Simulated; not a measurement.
**Zr2Sn: one candidate structure**

Where does Zr2Sn go from the start given, structure listed in a database for this formula (P-62m, No. 189)?

Computed with an electronic-structure code (DFT PBE, scalar-relativistic, plane waves, PAW, unless a step's input says otherwise).

**1. The system as given**

Symmetry: P-62m, No. 189, hexagonal system. Conventional cell: a = 5.651 Å, b = 5.651 Å, c = 4.952 Å, α = 90.00°, β = 90.00°, γ = 120.00°. Around Zr (site symmetry m2m) lie 4 Sn at 3.08 Å and 8 Zr at 3.17 to 3.43 Å. Zr (site symmetry -62m) has 6 Zr at 3.17 Å and 6 Sn at 3.26 Å as nearest neighbours. Around Sn (site symmetry -6) lie 9 Zr at 3.08 to 3.26 Å and 3 Sn at 3.26 Å.

As a file:

```
CELL_PARAMETERS angstrom
5.65121 0.00000 0.00000
-2.82561 4.89409 0.00000
0.00000 0.00000 4.95237
ATOMIC_POSITIONS crystal
Zr 0.64909 0.64909 0.50000
Zr 0.00000 0.00000 0.00000
Zr 0.00000 0.35091 0.50000
Zr 0.35091 0.00000 0.50000
Sn 0.66667 0.33333 0.00000
Sn 0.33333 0.66667 0.00000
```

**2. A first look at the start**

input.yaml reads:

```yaml
crystal:
  lattice:
    - [5.6512118665, 0.0, 0.0]
    - [-2.8256059332, 4.8940930385, 0.0]
    - [0.0, 0.0, 4.952373]
  atoms:
    - { symbol: Zr, position: [0.649089, 0.649089, 0.5] }
    - { symbol: Zr, position: [0.0, 0.0, 0.0] }
    - { symbol: Zr, position: [0.0, 0.350911, 0.5] }
    - { symbol: Zr, position: [0.350911, 0.0, 0.5] }
    - { symbol: Sn, position: [0.66666667, 0.33333333, 0.0] }
    - { symbol: Sn, position: [0.33333333, 0.66666667, 0.0] }
basis:
  ecutwfc: 420
kpoints:
  mp_grid: { grid: [6, 6, 4] }
hamiltonian:
  xc: pbe
scf:
  occupations: { method: gaussian, width: 0.1 }
  lower_state_search: "off"
output:
  forces: true
  stress: true
  eigenvalues: true
```

Run with:

```sh
dft run input.yaml --threads 1 --pin off --max-ram 2560MiB --backend cpu --events-out ev --progress --plain --runs-dir out
```

What it wrote (excerpt; [...] marks lines left out):

```text
Warning: RAYON_NUM_THREADS=1 ignored (pool sized by the plan → 1); use --threads N
[...]
Pseudopotentials: kind: paw
Pseudopotential: Zr, paw, valence charge 12, recommended cutoff 420 eV (normal), Zr.paw
Pseudopotential: Sn, paw, valence charge 14, recommended cutoff 420 eV (normal), Sn.paw
Functional definition: PBE
[...]
Crystal: 6 atoms, lattice volume = 136.971 Å³
Basis set: ecut = 420 eV, 2693 PW (Γ), exchange–correlation on 80×80×72 points (8 copies of the dense FFT grid, shifted against one another)
Bands: 46, of which v1, the nominal top of the filled ones, is band 38 counted from 1 (37 counted from 0)
Symmetry: 12 space group operations
Space group: P-62m (ITA 189), of the structure as read, at distance tolerance 5.2e-5 Å
k-points: 21 of 144 (time reversal used)
[...]
SCF iter   1: F=—  HF=-28785.720280 eV  |F-HF|=—  |Δ(HF+E_count)|=         —  Δρ=4.72e-3  dr2=2.43e-2  ethr=1.77e-3  ⟨swp⟩=6.0  Hψ=3738  notcnv=0
[...]
SCF iter   6: F=-28785.718724 eV  HF=-28785.718724 eV  |F-HF|=2.81e-9  |Δ(HF+E_count)|=   1.75e-7  Δρ=6.05e-6  dr2=4.01e-8  ethr=1.32e-10  ⟨swp⟩=9.6  Hψ=4471  notcnv=0
[...]
SCF converged after 6 iterations
Free energy (F): -28785.718724 eV
[...]
E sigma→0 (E₀):  -28785.701590 eV
Entropy (-TS):   -0.034268 eV (-5.711 meV/atom)
Fermi energy:    13.970323 eV
[...]
--- Forces (eV/Å), atoms counted from 1 ---
  atom   1  Zr     0.00899802     0.01558502     0.00000000
  atom   2  Zr     0.00000000     0.00000000     0.00000000
  atom   3  Zr     0.00899802    -0.01558502     0.00000000
  atom   4  Zr    -0.01799603     0.00000000     0.00000000
  atom   5  Sn     0.00000000     0.00000000     0.00000000
  atom   6  Sn    -0.00000000    -0.00000000     0.00000000
[...]
--- Stress (GPa, compression-positive) ---
       -0.671910      -0.000000       0.000000
        0.000000      -0.671910       0.000000
        0.000000       0.000000       0.633211
  P = ⅓ Tr σ = -0.2369 GPa (-2.369 kbar)
--- Band table (eV; the first three rows and the last of 21) ---
[...]
```

Run time: 6.7 s. Hardware: 1 thread of Intel Xeon 6975P-C (Granite Rapids), shared host; peak memory 0.43 GiB.

Read-out: pressure -0.2 GPa, largest force 0.02 eV/Å, gap on this mesh none (metal). By this gap the next run takes a mesh of 12×12×8.

**3. Relaxing cell and atoms**

input.yaml: that of step 2 with these lines changed.

```diff
@@ -15,3 +15,3 @@
 kpoints:
-  mp_grid: { grid: [6, 6, 4] }
+  mp_grid: { grid: [12, 12, 8] }
 hamiltonian:
@@ -20,3 +20,2 @@
   occupations: { method: gaussian, width: 0.1 }
-  lower_state_search: "off"
 output:
@@ -25 +24,6 @@
   eigenvalues: true
+relax:
+  adjacent_minimum: "off"
+  f_tol: 0.01
+  max_steps: 80
+  cell: { stress_tol: 0.05 }
```

Run with:

```sh
dft run input.yaml --threads 1 --pin off --max-ram 2560MiB --backend cpu --events-out ev --progress --plain --runs-dir out
```

What it wrote:

```text
Warning: RAYON_NUM_THREADS=1 ignored (pool sized by the plan → 1); use --threads N
Engine: dft, x86_64-unknown-linux-gnu
Pseudopotentials: kind: paw
Pseudopotential: Zr, paw, valence charge 12, recommended cutoff 420 eV (normal), Zr.paw
Pseudopotential: Sn, paw, valence charge 14, recommended cutoff 420 eV (normal), Sn.paw
Functional definition: PBE
  parameter kappa = 0.804
  parameter beta = 0.06672455060314922
  exchange = pbe_x(kappa = kappa, mu = beta*pi^2/3)
  correlation = pbe_c(beta = beta)
Crystal: 6 atoms, lattice volume = 136.971 Å³
Basis set: ecut = 420 eV, 2693 PW (Γ), exchange–correlation on 80×80×72 points (8 copies of the dense FFT grid, shifted against one another)
Bands: 46, of which v1, the nominal top of the filled ones, is band 38 counted from 1 (37 counted from 0)
Symmetry: 12 space group operations
Space group: P-62m (ITA 189), of the structure as read, at distance tolerance 5.2e-5 Å
k-points: 95 of 1152 (time reversal used)
Non-local potential: Zr, projectors of the file, l = 0: 3, l = 1: 2, l = 2: 2, l = 3: 2
Non-local potential: Sn, projectors of the file, l = 0: 2, l = 1: 2, l = 2: 2, l = 3: 2
PAW form: soft (Blöchl's): semilocal exchange-correlation on the pseudo side does not see the compensation charge
PAW one-centre angular grid: Zr, 590 points (default); XC on 64 Gauss nodes
PAW one-centre angular grid: Sn, 590 points (default); XC on 64 Gauss nodes
Initial density: superposition of atomic densities (neutral atoms: chi_scale 0, normalization atom), corrected by the library's trained network
Initial wavefunctions: pseudopotential atomic-orbital guess
Functional: x = pbe(κ = 0.804, μ = 0.2195149727645171), c = pbe(β = 0.06672455060314922)
SCF iter   1: F=—  HF=-28785.712848 eV  |F-HF|=—  |Δ(HF+E_count)|=         —  Δρ=4.69e-3  dr2=2.68e-2  ethr=1.77e-3  ⟨swp⟩=6.2  Hψ=16918  notcnv=0
preconditioner: auto → Kerker (q_TF=auto, 2.473 Å⁻¹)  [metal: Δε(μ)=0.009 eV  Ē_g=4.251 eV  σ=0.100 eV  W_gap=0.05  n_scr=26 (ndim 8)  ℏωp=15.5 eV  f_vac=0.000  D(μ)=7.25/eV (n_scr^D=70)]
SCF iter   2: F=—  HF=-28785.711643 eV  |F-HF|=—  |Δ(HF+E_count)|=   1.21e-3  Δρ=2.80e-3  dr2=9.42e-3  ethr=3.53e-5  ⟨swp⟩=1.9  Hψ=5464  notcnv=0
SCF iter   3: F=—  HF=-28785.710744 eV  |F-HF|=—  |Δ(HF+E_count)|=   8.99e-4  Δρ=4.78e-4  dr2=3.95e-4  ethr=1.24e-5  ⟨swp⟩=2.1  Hψ=4928  notcnv=0
SCF iter   4: F=—  HF=-28785.710701 eV  |F-HF|=—  |Δ(HF+E_count)|=   4.29e-5  Δρ=1.08e-4  dr2=1.09e-5  ethr=5.19e-7  ⟨swp⟩=2.0  Hψ=5805  notcnv=0
SCF iter   5: F=—  HF=-28785.710692 eV  |F-HF|=—  |Δ(HF+E_count)|=   8.68e-6  Δρ=3.03e-5  dr2=9.34e-7  ethr=1.44e-8  ⟨swp⟩=2.1  Hψ=7112  notcnv=0
SCF iter   6: F=-28785.710692 eV  HF=-28785.710692 eV  |F-HF|=2.15e-9  |Δ(HF+E_count)|=   1.18e-7  Δρ=6.04e-6  dr2=4.03e-8  ethr=1.32e-10  ⟨swp⟩=9.6  Hψ=20233  notcnv=0
SCF 1 converged in 6 iterations: F = -28785.710692 eV  dr2 = 4.03e-8
relax step   1: F+E_penalty+E_count = -28785.71069181 eV  Δ(F+E_penalty+E_count) = +0.000e0 eV  max|allowed force component| = 1.211e-2 eV/Å  Δτ_max = 0.0000 Å  P = -0.223 GPa  Ω = 136.971 Å³  (6 SCF iters, dr2 threshold 1.00e-7 eV, accepted)
Crystal: 6 atoms, lattice volume = 136.121 Å³
Initial density: handed on by an earlier stage of this run
Initial wavefunctions: those handed on with the density
iter 1 solved again at ethr=5.09e-6 eV; its pass at ethr=3.10e-3 eV (dr2=3.87e-3 eV) is discarded
SCF iter   1: F=—  HF=-28785.714615 eV  |F-HF|=—  |Δ(HF+E_count)|=         —  Δρ=1.10e-3  dr2=4.31e-3  ethr=5.09e-6  ⟨swp⟩=1.8  Hψ=20258  notcnv=0
preconditioner: auto → Kerker (q_TF=auto, 2.476 Å⁻¹)  [metal: Δε(μ)=0.007 eV  Ē_g=4.257 eV  σ=0.100 eV  W_gap=0.04  n_scr=26 (ndim 8)  ℏωp=15.6 eV  f_vac=0.000  D(μ)=7.17/eV (n_scr^D=70)]
SCF iter   2: F=—  HF=-28785.714102 eV  |F-HF|=—  |Δ(HF+E_count)|=   5.13e-4  Δρ=6.09e-4  dr2=1.19e-3  ethr=5.09e-6  ⟨swp⟩=1.0  Hψ=4371  notcnv=0
SCF iter   3: F=—  HF=-28785.713875 eV  |F-HF|=—  |Δ(HF+E_count)|=   2.27e-4  Δρ=1.06e-4  dr2=2.84e-5  ethr=1.57e-6  ⟨swp⟩=2.0  Hψ=5314  notcnv=0
SCF iter   4: F=—  HF=-28785.713857 eV  |F-HF|=—  |Δ(HF+E_count)|=   1.77e-5  Δρ=1.77e-5  dr2=4.21e-7  ethr=3.74e-8  ⟨swp⟩=2.0  Hψ=5536  notcnv=0
iter 5 did not close the SCF: its close was put off for the readings that it lacked (scf_convergence_deferred on its scf_iter line)
SCF iter   5: F=-28785.713857 eV  HF=-28785.713857 eV  |F-HF|=2.07e-8  |Δ(HF+E_count)|=   1.23e-7  Δρ=6.31e-6  dr2=5.95e-8  ethr=5.54e-10  ⟨swp⟩=2.1  Hψ=6950  notcnv=0
SCF iter   6: F=-28785.713857 eV  HF=-28785.713857 eV  |F-HF|=9.68e-10  |Δ(HF+E_count)|=   4.23e-9  Δρ=1.44e-6  dr2=3.22e-9  ethr=7.83e-11  ⟨swp⟩=2.8  Hψ=15479  notcnv=0
SCF 2 converged in 6 iterations: F = -28785.713857 eV  dr2 = 3.22e-9
relax step   2: F+E_penalty+E_count = -28785.71385705 eV  Δ(F+E_penalty+E_count) = -3.165e-3 eV  max|allowed force component| = 2.245e-2 eV/Å  Δτ_max = 0.0021 Å  P = +0.302 GPa  Ω = 136.121 Å³  energy of the carried Pulay correction = +1.522e-4 eV  (6 SCF iters, dr2 threshold 6.00e-7 eV, accepted)
Crystal: 6 atoms, lattice volume = 136.656 Å³
iter 1 solved again at ethr=1.40e-6 eV; its pass at ethr=3.10e-3 eV (dr2=1.06e-3 eV) is discarded
SCF iter   1: F=—  HF=-28785.714665 eV  |F-HF|=—  |Δ(HF+E_count)|=         —  Δρ=4.52e-4  dr2=1.20e-3  ethr=1.40e-6  ⟨swp⟩=2.8  Hψ=18637  notcnv=0
preconditioner: auto → Kerker (q_TF=auto, 2.474 Å⁻¹)  [metal: Δε(μ)=0.002 eV  Ē_g=4.256 eV  σ=0.100 eV  W_gap=0.01  n_scr=26 (ndim 8)  ℏωp=15.6 eV  f_vac=0.000  D(μ)=7.20/eV (n_scr^D=70)]
SCF iter   2: F=—  HF=-28785.714508 eV  |F-HF|=—  |Δ(HF+E_count)|=   1.57e-4  Δρ=2.62e-4  dr2=4.04e-4  ethr=1.40e-6  ⟨swp⟩=1.3  Hψ=4405  notcnv=0
SCF iter   3: F=—  HF=-28785.714415 eV  |F-HF|=—  |Δ(HF+E_count)|=   9.31e-5  Δρ=5.06e-5  dr2=1.18e-5  ethr=5.31e-7  ⟨swp⟩=2.0  Hψ=5350  notcnv=0
SCF iter   4: F=—  HF=-28785.714400 eV  |F-HF|=—  |Δ(HF+E_count)|=   1.52e-5  Δρ=1.08e-5  dr2=1.66e-7  ethr=1.55e-8  ⟨swp⟩=2.0  Hψ=5506  notcnv=0
iter 5 did not close the SCF: its close was put off for the readings that it lacked (scf_convergence_deferred on its scf_iter line)
SCF iter   5: F=-28785.714400 eV  HF=-28785.714400 eV  |F-HF|=4.46e-9  |Δ(HF+E_count)|=   7.25e-8  Δρ=3.70e-6  dr2=1.75e-8  ethr=2.19e-10  ⟨swp⟩=2.0  Hψ=7941  notcnv=0
SCF iter   6: F=-28785.714400 eV  HF=-28785.714400 eV  |F-HF|=9.46e-11  |Δ(HF+E_count)|=   1.37e-9  Δρ=6.83e-7  dr2=5.63e-10  ethr=2.30e-11  ⟨swp⟩=2.0  Hψ=13317  notcnv=0
SCF 3 converged in 6 iterations: F = -28785.714400 eV  dr2 = 5.63e-10
relax step   3: F+E_penalty+E_count = -28785.71439982 eV  Δ(F+E_penalty+E_count) = -5.428e-4 eV  max|allowed force component| = 1.155e-2 eV/Å  Δτ_max = 0.0045 Å  P = -0.073 GPa  Ω = 136.656 Å³  energy of the carried Pulay correction = +5.627e-5 eV  (6 SCF iters, dr2 threshold 2.86e-7 eV, accepted)
Crystal: 6 atoms, lattice volume = 136.593 Å³
iter 1 solved again at ethr=2.57e-7 eV; its pass at ethr=3.10e-3 eV (dr2=1.95e-4 eV) is discarded
SCF iter   1: F=—  HF=-28785.714526 eV  |F-HF|=—  |Δ(HF+E_count)|=         —  Δρ=1.86e-4  dr2=1.98e-4  ethr=2.57e-7  ⟨swp⟩=1.7  Hψ=16071  notcnv=0
preconditioner: auto → Kerker (q_TF=auto, 2.474 Å⁻¹)  [metal: Δε(μ)=0.001 eV  Ē_g=4.255 eV  σ=0.100 eV  W_gap=0.01  n_scr=26 (ndim 8)  ℏωp=15.6 eV  f_vac=0.000  D(μ)=7.21/eV (n_scr^D=70)]
SCF iter   2: F=—  HF=-28785.714506 eV  |F-HF|=—  |Δ(HF+E_count)|=   1.93e-5  Δρ=9.94e-5  dr2=5.11e-5  ethr=2.57e-7  ⟨swp⟩=1.1  Hψ=4392  notcnv=0
SCF iter   3: F=—  HF=-28785.714484 eV  |F-HF|=—  |Δ(HF+E_count)|=   2.20e-5  Δρ=2.12e-5  dr2=1.19e-6  ethr=6.73e-8  ⟨swp⟩=2.0  Hψ=5026  notcnv=0
SCF iter   4: F=—  HF=-28785.714487 eV  |F-HF|=—  |Δ(HF+E_count)|=   2.71e-6  Δρ=3.24e-6  dr2=2.17e-8  ethr=1.56e-9  ⟨swp⟩=2.0  Hψ=5419  notcnv=0
iter 5 did not close the SCF: its close was put off for the readings that it lacked (scf_convergence_deferred on its scf_iter line)
SCF iter   5: F=-28785.714487 eV  HF=-28785.714487 eV  |F-HF|=1.07e-9  |Δ(HF+E_count)|=   2.59e-9  Δρ=9.28e-7  dr2=1.33e-9  ethr=2.86e-11  ⟨swp⟩=2.0  Hψ=6518  notcnv=0
SCF iter   6: F=-28785.714487 eV  HF=-28785.714487 eV  |F-HF|=5.46e-11  |Δ(HF+E_count)|=  3.27e-10  Δρ=2.38e-7  dr2=1.03e-10  ethr=1.75e-12  ⟨swp⟩=2.3  Hψ=14361  notcnv=0
SCF 4 converged in 6 iterations: F = -28785.714487 eV  dr2 = 1.03e-10
relax step   4: F+E_penalty+E_count = -28785.71448700 eV  Δ(F+E_penalty+E_count) = -8.718e-5 eV  max|allowed force component| = 4.674e-3 eV/Å  Δτ_max = 0.0021 Å  P = -0.019 GPa  Ω = 136.593 Å³  energy of the carried Pulay correction = +6.752e-5 eV  (6 SCF iters, dr2 threshold 3.19e-8 eV, accepted)
Initial wavefunctions: pseudopotential atomic-orbital guess (no wavefunctions were taken with the density)
iter 1 solved again at ethr=7.97e-8 eV; its pass at ethr=3.10e-3 eV (dr2=6.06e-5 eV) is discarded
SCF iter   1: F=—  HF=-28785.714435 eV  |F-HF|=—  |Δ(HF+E_count)|=         —  Δρ=1.15e-5  dr2=1.84e-8  ethr=7.97e-8  ⟨swp⟩=4.0  Hψ=30262  notcnv=0
preconditioner: auto → Kerker (q_TF=auto, 2.474 Å⁻¹)  [metal: Δε(μ)=0.002 eV  Ē_g=4.254 eV  σ=0.100 eV  W_gap=0.01  n_scr=26 (ndim 8)  ℏωp=15.6 eV  f_vac=0.000  D(μ)=7.22/eV (n_scr^D=70)]
SCF iter   2: F=—  HF=-28785.714425 eV  |F-HF|=—  |Δ(HF+E_count)|=   9.81e-6  Δρ=6.02e-6  dr2=5.01e-9  ethr=2.42e-11  ⟨swp⟩=2.8  Hψ=8367  notcnv=0
iter 3 did not close the SCF: its close was put off for the readings that it lacked (scf_convergence_deferred on its scf_iter line)
SCF iter   3: F=-28785.714425 eV  HF=-28785.714425 eV  |F-HF|=7.28e-11  |Δ(HF+E_count)|=   4.89e-8  Δρ=4.00e-7  dr2=4.78e-11  ethr=6.59e-12  ⟨swp⟩=2.9  Hψ=8436  notcnv=0
iter 4 did not close the SCF: its close was put off for the readings that it lacked (scf_convergence_deferred on its scf_iter line)
SCF iter   4: F=-28785.714425 eV  HF=-28785.714425 eV  |F-HF|=0.00e0  |Δ(HF+E_count)|=  8.73e-11  Δρ=8.64e-8  dr2=5.79e-12  ethr=1.00e-12  ⟨swp⟩=1.0  Hψ=4370  notcnv=0
iter 5 did not close the SCF: its close was put off for the readings that it lacked (scf_convergence_deferred on its scf_iter line)
SCF iter   5: F=-28785.714425 eV  HF=-28785.714425 eV  |F-HF|=7.28e-12  |Δ(HF+E_count)|=  7.28e-12  Δρ=1.44e-8  dr2=2.24e-13  ethr=1.00e-12  ⟨swp⟩=1.0  Hψ=4370  notcnv=0
iter 6 did not close the SCF: its close was put off for the readings that it lacked (scf_convergence_deferred on its scf_iter line)
SCF iter   6: F=-28785.714425 eV  HF=-28785.714425 eV  |F-HF|=0.00e0  |Δ(HF+E_count)|=  3.64e-12  Δρ=4.24e-9  dr2=2.23e-14  ethr=1.00e-12  ⟨swp⟩=1.0  Hψ=4370  notcnv=0
SCF iter   7: F=-28785.714425 eV  HF=-28785.714425 eV  |F-HF|=1.46e-11  |Δ(HF+E_count)|=  7.28e-12  Δρ=7.91e-10  dr2=1.24e-15  ethr=1.00e-12  ⟨swp⟩=2.2  Hψ=10417  notcnv=0
SCF 5 converged in 7 iterations: F = -28785.714425 eV  dr2 = 1.24e-15
relax step   5: F+E_penalty+E_count = -28785.71442539 eV  Δ(F+E_penalty+E_count) = +6.161e-5 eV  max|allowed force component| = 4.684e-3 eV/Å  Δτ_max = 0.0000 Å  P = -0.019 GPa  Ω = 136.593 Å³  stress off target by 2.07e-2 GPa  SCF on the basis re-selected at this cell (its energy is not comparable with the rows above)  (7 SCF iters)
basis re-selected at this cell: Δ(F+E_penalty+E_count) = +6.161e-5 eV, ΔP = -0.000 GPa vs the last step (what re-selecting the basis moved, of the pressure what is left beyond the Pulay correction that the steps carried, after the strain that the cell walked since its last selection, with what the two solves' SCF thresholds leave and, on support functions, any second-order correction that the steps lacked; it is no measure of the basis error at this ecutwfc). This SCF's stress stands 2.07e-2 GPa from its target on what of the cell is left free (relax.cell.stress_tol is 5.00e-2 GPa) and its largest allowed force component is 4.68e-3 eV/Å (relax.f_tol is 1.00e-2 eV/Å): within both
SCF converged after 7 iterations
Free energy (F): -28785.714425 eV
Harris-Foulkes:  -28785.714425 eV  (|F-HF|=1.46e-11)
Internal energy: -28785.678342 eV  (E = F + TS)
E sigma→0 (E₀):  -28785.696384 eV
Entropy (-TS):   -0.036084 eV (-6.014 meV/atom)
Fermi energy:    14.011227 eV
--- Per-component energies (eV) ---
  E_band       = -459.237768
  E_kinetic    = 1708.003848
  E_local      = -3935.531306  (includes V_loc(G=0)·N_el)
  E_nonlocal   = 257.932422
  E_hartree    = 1753.837845
  E_xc         = -1411.797210
  E_vxc        = -956.613865  (∫ρ·V_xc dr)
  E_paw        = -20094.186597  (= ΣΔE_a)
  E_vpaw       = -1040.704657  (= ΣTr[D̂ρ^β])
  E_aug_tail   = 0.000100  (compensation charges beyond the density's cutoff)
  E_ewald      = -7063.937444
  E_smearing   = -0.036084  (= −TS)
  E_closure    = 0.000000  (closes the sum)
  Σ components = -28785.714425   (vs F -28785.714425, Δ=0.00e0)
--- Forces (eV/Å), atoms counted from 1 ---
  atom   1  Zr    -0.00234193    -0.00405633     0.00000000
  atom   2  Zr    -0.00000000     0.00000000     0.00000000
  atom   3  Zr    -0.00234193     0.00405633     0.00000000
  atom   4  Zr     0.00468385    -0.00000000     0.00000000
  atom   5  Sn    -0.00000000     0.00000000     0.00000000
  atom   6  Sn     0.00000000     0.00000000     0.00000000
  max |Σ_I F_I| component: 1.49e-16 eV/Å
--- Stress (GPa, compression-positive) ---
       -0.018152       0.000000       0.000000
        0.000000      -0.018152       0.000000
        0.000000       0.000000      -0.020736
  P = ⅓ Tr σ = -0.0190 GPa (-0.190 kbar)
--- Band table (eV; the first three rows and the last of 95) ---
  k-point 0: bands = ["-34.8666", "-34.7795", "-34.7205", "-34.7205", "-13.1421", "-13.1086", "-13.0546", "-13.0546", "-12.8386", "-12.8370", "-12.8370", "-12.8257", "-12.8257", "-12.5944", "-12.4761", "-12.4761", "-7.0977", "-7.0977", "-7.0522", "-7.0426", "-7.0426", "-7.0291", "-7.0291", "-6.9984", "-6.9984", "-6.9559", "4.3976", "8.8512", "10.3362", "10.3362", "10.8103", "11.8147", "11.9118", "12.8072", "12.8072", "12.8493", "12.9362", "12.9362", "14.9394", "14.9804", "14.9804", "15.3111", "15.8836", "15.8836", "16.3810", "16.3810"]
  k-point 1: bands = ["-34.8633", "-34.7828", "-34.7205", "-34.7205", "-13.1350", "-13.1075", "-13.0549", "-13.0549", "-12.8828", "-12.8828", "-12.8499", "-12.7788", "-12.7788", "-12.5924", "-12.4767", "-12.4767", "-7.0976", "-7.0976", "-7.0515", "-7.0436", "-7.0436", "-7.0285", "-7.0285", "-6.9989", "-6.9989", "-6.9576", "4.4839", "8.7562", "10.3872", "10.3872", "10.4496", "11.9502", "12.1022", "12.8014", "12.8014", "12.9059", "12.9936", "12.9936", "14.7671", "15.0154", "15.0154", "15.4366", "15.5481", "15.5481", "16.7503", "16.7503"]
  k-point 2: bands = ["-34.8540", "-34.7922", "-34.7205", "-34.7205", "-13.1135", "-13.1051", "-13.0553", "-13.0553", "-12.9262", "-12.9262", "-12.8834", "-12.7332", "-12.7332", "-12.5861", "-12.4782", "-12.4782", "-7.0976", "-7.0976", "-7.0499", "-7.0464", "-7.0464", "-7.0272", "-7.0272", "-6.9996", "-6.9996", "-6.9616", "4.7129", "8.5562", "9.7730", "10.5101", "10.5101", "12.2350", "12.4072", "12.8809", "12.8809", "13.0206", "13.0804", "13.0804", "14.3830", "14.9762", "14.9762", "15.2171", "15.2171", "15.8307", "16.5668", "16.7181"]
  k-point 94: bands = ["-34.8270", "-34.7626", "-34.7626", "-34.7355", "-13.1138", "-13.0860", "-13.0860", "-13.0519", "-13.0519", "-12.8447", "-12.7164", "-12.7164", "-12.6169", "-12.6015", "-12.5960", "-12.5960", "-7.1516", "-7.0928", "-7.0928", "-7.0598", "-7.0259", "-7.0259", "-6.9903", "-6.9773", "-6.9766", "-6.9766", "6.3400", "6.3400", "9.8586", "10.4883", "10.4883", "12.2207", "12.6815", "12.6815", "12.8350", "12.8350", "13.0811", "14.3199", "14.3199", "14.4855", "15.3131", "15.3443", "15.5529", "15.5529", "16.5245", "16.5245"]
--- Relaxed structure (4 steps of the walk, 4 accepted, 1 SCFs on fresh bases) ---
  F+E_penalty+E_count = -28785.71442539 eV   max|allowed force component| = 4.684e-3 eV/Å   (the final SCF, on the basis selected at the relaxed cell)
  cell:  # Å, volume = 136.5928 Å³
    - [5.624145608928343, -2.8729171820051143e-11, 0.0]
    - [-2.8120728044392913, 4.87065297192901, 0.0]
    - [0.0, 0.0, 4.986364261519848]
  atoms:
    - { symbol: Zr, position: [0.6475434756501677, 0.6475434756501675, 0.5000000000000001] }
    - { symbol: Zr, position: [-2.3042440774944117e-20, 5.075928938441764e-21, 0.0] }
    - { symbol: Zr, position: [0.0, 0.35245652434983266, 0.5000000000000001] }
    - { symbol: Zr, position: [0.35245652434983266, 5.491043495066213e-20, 0.5000000000000001] }
    - { symbol: Sn, position: [0.6666666666666667, 0.33333333333333337, 0.0] }
    - { symbol: Sn, position: [0.3333333333333334, 0.6666666666666669, 0.0] }
```

Run time: 2.7 min. Hardware: 1 thread of Intel Xeon 6975P-C (Granite Rapids), shared host; peak memory 0.71 GiB.

The steps of the relaxation:

```csv
step,E - E(step 1) (eV/cell),largest force component (eV/Å),pressure (GPa),volume (Å³)
1,0.0000,0.0121,-0.22,136.97
2,-0.0032,0.0225,0.30,136.12
3,-0.0037,0.0116,-0.07,136.66
4,-0.0038,0.0047,-0.02,136.59
5,-0.0037,0.0047,-0.02,136.59
```

Step 1 is the start. Step 5 repeats the geometry before it on a plane-wave basis chosen anew for that cell, so its energy need not be comparable with the rows above.

|  | before | after | change |
| --- | --- | --- | --- |
| a (Å) | 5.651 | 5.624 | -0.5 % |
| b (Å) | 5.651 | 5.624 | -0.5 % |
| c (Å) | 4.952 | 4.986 | +0.7 % |
| volume (Å³/atom) | 22.83 | 22.77 | -0.3 % |
| shortest distance (Å) | 3.083 | 3.089 | +0.2 % |
| space group (0.01 Å) | P-62m | P-62m | same |

Forces and stress were held to the start's 12 operations: a distortion of lower symmetry was not tested.

(Part 1 of 2 ends here.)
